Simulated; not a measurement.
# Molecular dynamics of Pd$_{8}$F$_{31}$, charge +1

input.yaml

```yaml
accuracy: low
crystal:
  lattice:
    - [9.194341, 0.0, 0.0]
    - [0.0, 9.415819, 0.0]
    - [0.0, 0.0, 5.723578]
  atoms:
    - { symbol: Pd, position: [0.50243607, 0.49831984, 0.26678832] }
    - { symbol: Pd, position: [0.7392529, 0.76413546, 0.4961868] }
    - { symbol: F, position: [0.80461419, 0.89198844, 0.73088752] }
    - { symbol: F, position: [0.62005823, 0.68351741, 0.76044203] }
    - { symbol: F, position: [0.1199249, 0.38995499, 0.53260027] }
    - { symbol: F, position: [0.89490502, 0.62447156, 0.50666757] }
    - { symbol: F, position: [0.149034, 0.14757594, 0.25078461] }
    - { symbol: F, position: [0.34133908, 0.35529228, 0.25986168] }
    - { symbol: F, position: [0.62612882, 0.44396337, 0.51921351] }
    - { symbol: F, position: [0.38635865, 0.58576226, 0.49024283] }
    - { symbol: Pd, position: [0.0084558, -0.01185786, 0.2600484] }
    - { symbol: Pd, position: [0.26345356, 0.23695612, 0.50239866] }
    - { symbol: F, position: [0.36236359, 0.35669752, 0.72367215] }
    - { symbol: F, position: [0.19226255, 0.1413822, 0.76012728] }
    - { symbol: F, position: [0.55889868, 0.88499791, 0.47207578] }
    - { symbol: F, position: [0.40824511, 0.10305771, 0.46056487] }
    - { symbol: F, position: [0.67343856, 0.62718523, 0.25215212] }
    - { symbol: F, position: [0.82649518, 0.86800144, 0.22723989] }
    - { symbol: F, position: [0.13902183, 0.87775984, 0.46307305] }
    - { symbol: F, position: [0.8920748, 0.11614063, 0.46031993] }
    - { symbol: Pd, position: [-0.00047103, 0.5101707, 0.73966613] }
    - { symbol: Pd, position: [0.2369481, 0.73333375, 0.02881714] }
    - { symbol: F, position: [0.34468172, 0.82850098, 0.30158167] }
    - { symbol: F, position: [0.09440708, 0.67001476, 0.22591318] }
    - { symbol: F, position: [0.60568372, 0.38794908, 1.0281478] }
    - { symbol: F, position: [0.35722035, 0.556872, 1.05415854] }
    - { symbol: F, position: [0.63092802, 0.16536386, 0.76881284] }
    - { symbol: F, position: [0.87708469, 0.35712425, 0.71468427] }
    - { symbol: F, position: [0.09430327, 0.41096158, 0.97726964] }
    - { symbol: F, position: [0.90906643, 0.61519283, 0.95650457] }
    - { symbol: Pd, position: [0.48963673, -0.00612302, 0.74674057] }
    - { symbol: Pd, position: [0.76155582, 0.2523339, 0.00713024] }
    - { symbol: F, position: [0.87693736, 0.37823327, 0.17814846] }
    - { symbol: F, position: [0.6624945, 0.160885, 0.27167313] }
    - { symbol: F, position: [0.13752715, 0.91099277, 1.02436772] }
    - { symbol: F, position: [0.9166314, 0.11080355, 1.00518344] }
    - { symbol: F, position: [0.12154473, 0.67266628, 0.73440302] }
    - { symbol: F, position: [0.35015162, 0.82000407, 0.78382187] }
    - { symbol: F, position: [0.40780492, 0.07660892, 1.01836204] }
total_charge: 1
basis:
  ecutwfc: 420.0
kpoints:
  mp_grid: { grid: [1, 1, 2] }
hamiltonian:
  xc: pbe
scf:
  occupations: { method: fermi_dirac, width: 0.05 }
  lower_state_search: "off"
md:
  timestep: 2
  n_steps: 180
  ensemble: nve
  temperature: 1170.0
  initial_velocities: maxwell_boltzmann
  seed: 891962
```

Launched with:

```bash
$ dft run input.yaml --threads 2 --pin off --max-ram 5120MiB --backend cpu --events-out ev --progress --plain --runs-dir out
```

It goes on from the last frame of an earlier run, with new velocities.

Output, in part (step lines):

```
md step     0: t =     0.00 fs  T =  1170.0 K  F+E_penalty+E_count = -80800.31069692 eV  E_kin = 5.746900 eV  conserved = -80794.56379736 eV  (18 SCF iters)
md step     1: t =     2.00 fs  T =  1123.5 K  F+E_penalty+E_count = -80800.07963854 eV  E_kin = 5.518669 eV  conserved = -80794.56096914 eV  (16 SCF iters)
md step     2: t =     4.00 fs  T =  1076.8 K  F+E_penalty+E_count = -80799.84753430 eV  E_kin = 5.289063 eV  conserved = -80794.55847103 eV  (16 SCF iters)
md step     3: t =     6.00 fs  T =  1037.9 K  F+E_penalty+E_count = -80799.65460545 eV  E_kin = 5.098119 eV  conserved = -80794.55648616 eV  (16 SCF iters)
md step     4: t =     8.00 fs  T =  1013.6 K  F+E_penalty+E_count = -80799.53393283 eV  E_kin = 4.978812 eV  conserved = -80794.55512033 eV  (17 SCF iters)
md step     5: t =    10.00 fs  T =  1008.6 K  F+E_penalty+E_count = -80799.50876272 eV  E_kin = 4.954059 eV  conserved = -80794.55470380 eV  (10 SCF iters)
md step     6: t =    12.00 fs  T =  1024.3 K  F+E_penalty+E_count = -80799.58682078 eV  E_kin = 5.031038 eV  conserved = -80794.55578296 eV  (8 SCF iters)
md step     7: t =    14.00 fs  T =  1057.4 K  F+E_penalty+E_count = -80799.75238872 eV  E_kin = 5.193812 eV  conserved = -80794.55857710 eV  (8 SCF iters)
[... lines left out ...]
```

The steps, from the saved trajectory:

```
time (fs)  T (K)  potential energy less start (eV)  conserved less start (meV/atom)
      0.0   1170                             0.000                             0.00
     12.0   1024                             0.724                             0.21
     24.0   1163                             0.030                            -0.04
     36.0   1049                             0.592                            -0.01
     48.0    986                             0.909                             0.16
     60.0   1140                             0.148                             0.00
     72.0    936                             1.157                             0.14
     84.0   1092                             0.382                            -0.02
     96.0   1232                            -0.304                             0.02
    108.0   1176                            -0.025                             0.06
    120.0   1115                             0.275                             0.08
    132.0    947                             1.097                             0.09
    144.0    925                             1.205                             0.04
    156.0    911                             1.279                             0.17
    168.0   1056                             0.559                            -0.07
    180.0   1097                             0.362                             0.14
    192.0   1151                             0.093                            -0.02
    204.0    878                             1.439                             0.09
    216.0    777                             1.938                             0.20
    228.0   1149                             0.100                            -0.05
    240.0   1266                            -0.469                             0.11
    252.0   1300                            -0.640                             0.00
    264.0   1224                            -0.264                             0.06
    276.0   1047                             0.613                             0.18
    288.0   1056                             0.558                            -0.03
    300.0   1058                             0.552                             0.12
    312.0   1225                            -0.271                             0.00
    324.0   1178                            -0.038                             0.04
    336.0   1162                             0.044                             0.12
    348.0   1159                             0.054                            -0.04
    360.0   1000                             0.842                             0.15
```

The run went to its last step. The conserved energy stayed within 0.26 meV per atom of its start (net change 0.15 meV per atom), so the integration is sound. A run of 0.36 ps of so small a system gives no equilibrium averages. Limits of this set-up: coarse k mesh, low accuracy level, charged cell in a uniform background, uncorrected.

Mean squared displacements from the first frame to the last, about the centre of mass: Pd 0.05 Å², F 0.31 Å².

Last frame:

```xyz
39
Lattice="9.1943 0.0000 0.0000 0.0000 9.4158 0.0000 0.0000 0.0000 5.7236" Properties=species:S:1:pos:R:3
Pd 4.627 4.826 1.626
Pd 6.866 7.106 3.110
F 8.048 7.772 4.485
F 5.733 6.640 4.431
F 0.822 3.704 3.006
F 7.991 5.366 2.938
F 1.522 1.502 1.172
F 3.407 3.215 1.351
F 5.702 3.998 2.719
F 3.492 5.540 3.032
Pd -0.019 0.001 1.438
Pd 2.489 2.380 2.728
F 3.667 3.194 3.930
F 1.745 1.218 3.897
F 6.162 8.846 3.098
F 3.741 0.923 2.541
F 5.642 6.451 1.718
F 7.881 7.790 1.463
F 0.710 8.668 2.862
F 8.187 0.894 2.647
Pd -0.063 4.759 4.427
Pd 2.348 6.959 0.107
F 3.406 7.668 1.342
F 1.163 6.020 1.356
F 5.714 3.959 5.690
F 3.672 5.374 5.577
F 5.964 1.778 4.160
F 8.036 3.085 4.397
F 0.934 3.667 5.556
F 7.875 5.581 5.574
Pd 4.428 0.197 4.261
Pd 6.862 2.271 0.016
F 7.884 2.660 1.743
F 5.807 1.074 0.940
F 0.982 8.391 5.816
F 8.023 0.763 5.313
F 1.233 6.076 3.943
F 3.194 7.960 4.340
F 3.410 0.928 5.706
```

Run time: 24 min on 2 threads of Arm Neoverse V2, on a shared host, peak memory 1.3 GiB.
